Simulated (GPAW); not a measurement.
Write an ASE script for GPAW 26.7.0 that does the following.

| Quantity | Value |
| --- | --- |
| Task | equation of state |
| Functional | LDA |
| Potentials or basis | the program's PAW data sets (release 1.2.1) made for this functional |
| Cutoff | 600 eV |
| Basis | pw |
| k mesh | 7 × 7 × 7 |
| Occupations | fermi-dirac, width 0.05 eV |
| Spin | no spin polarisation |
| Maxiter | 150 |
| Eos scales | [0.94, 0.96, 0.98, 1.0, 1.02, 1.04, 1.06] |

Crystal: Al3Ag.

```xyz
4
Lattice="4.0815 0.0000 0.0000 0.0000 4.0815 0.0000 0.0000 0.0000 4.0815" Properties=species:S:1:pos:R:3 pbc="T T T"
Ag    0.0000    0.0000    0.0000
Al    2.0408    2.0408    0.0000
Al    2.0408    0.0000    2.0408
Al    0.0000    2.0408    2.0408
```

The cell comes from a database or a generator and needn't be the stable form of this composition.

These files were run (other wordings do the same):

run.py

```python
from ase import Atoms
from ase.eos import EquationOfState
from ase.io import Trajectory
from ase.units import GPa
from gpaw import GPAW, PW

atoms = Atoms(['Ag', 'Al', 'Al', 'Al'],
              cell=[[4.081513, 0.0, 0.0],
                    [0.0, 4.081513, 0.0],
                    [0.0, 0.0, 4.081513]],
              scaled_positions=[[0.0, 0.0, 0.0],
                                [0.5, 0.5, 0.0],
                                [0.5, 0.0, 0.5],
                                [0.0, 0.5, 0.5]],
              pbc=True)

traj = Trajectory('eos.traj', 'w')
volumes, energies = [], []
for x in [0.94, 0.96, 0.98, 1.0, 1.02, 1.04, 1.06]:
    a = atoms.copy()
    a.set_cell(atoms.cell * x**(1 / 3), scale_atoms=True)
    calc = GPAW(mode=PW(600),
                xc='LDA',
                kpts={'size': (7, 7, 7), 'gamma': True},
                occupations={'name': 'fermi-dirac', 'width': 0.05},
                nbands=26,
                convergence={'density': 1e-05, 'energy': 1e-05},
                maxiter=150,
                txt=f'eos-{x:.2f}.txt')
    a.calc = calc
    energies.append(a.get_potential_energy(force_consistent=True))
    volumes.append(a.get_volume())
    p = -a.get_stress()[:3].mean() / GPa
    calc.write(f'eos-{x:.2f}.gpw')
    traj.write(a)
    print(f'{x:.2f} {volumes[-1]:10.4f} A^3 {energies[-1]:14.6f} eV {p:9.3f} GPa', flush=True)

v0, e0, B = EquationOfState(volumes, energies, eos='birchmurnaghan').fit()
print(f'V0 = {v0:.4f} A^3, E0 = {e0:.6f} eV, B0 = {B / GPa:.2f} GPa')
```

Potentials or basis: the program's PAW data sets (release 1.2.1) made for this functional, pw.

Command:

```console
$ OMP_NUM_THREADS=1 python run.py
```

Results of the run:

```json
{"Equilibrium volume": "15.97 Å³/atom (rough: see the caveat)", "Bulk modulus": "99 GPa (rough)"}
```

Caveat: the minimum lies near or beyond the end of the volumes run.

Run time: 2.1 min on 1 thread of Arm Neoverse V2, on a shared host, peak memory 0.24 GiB.
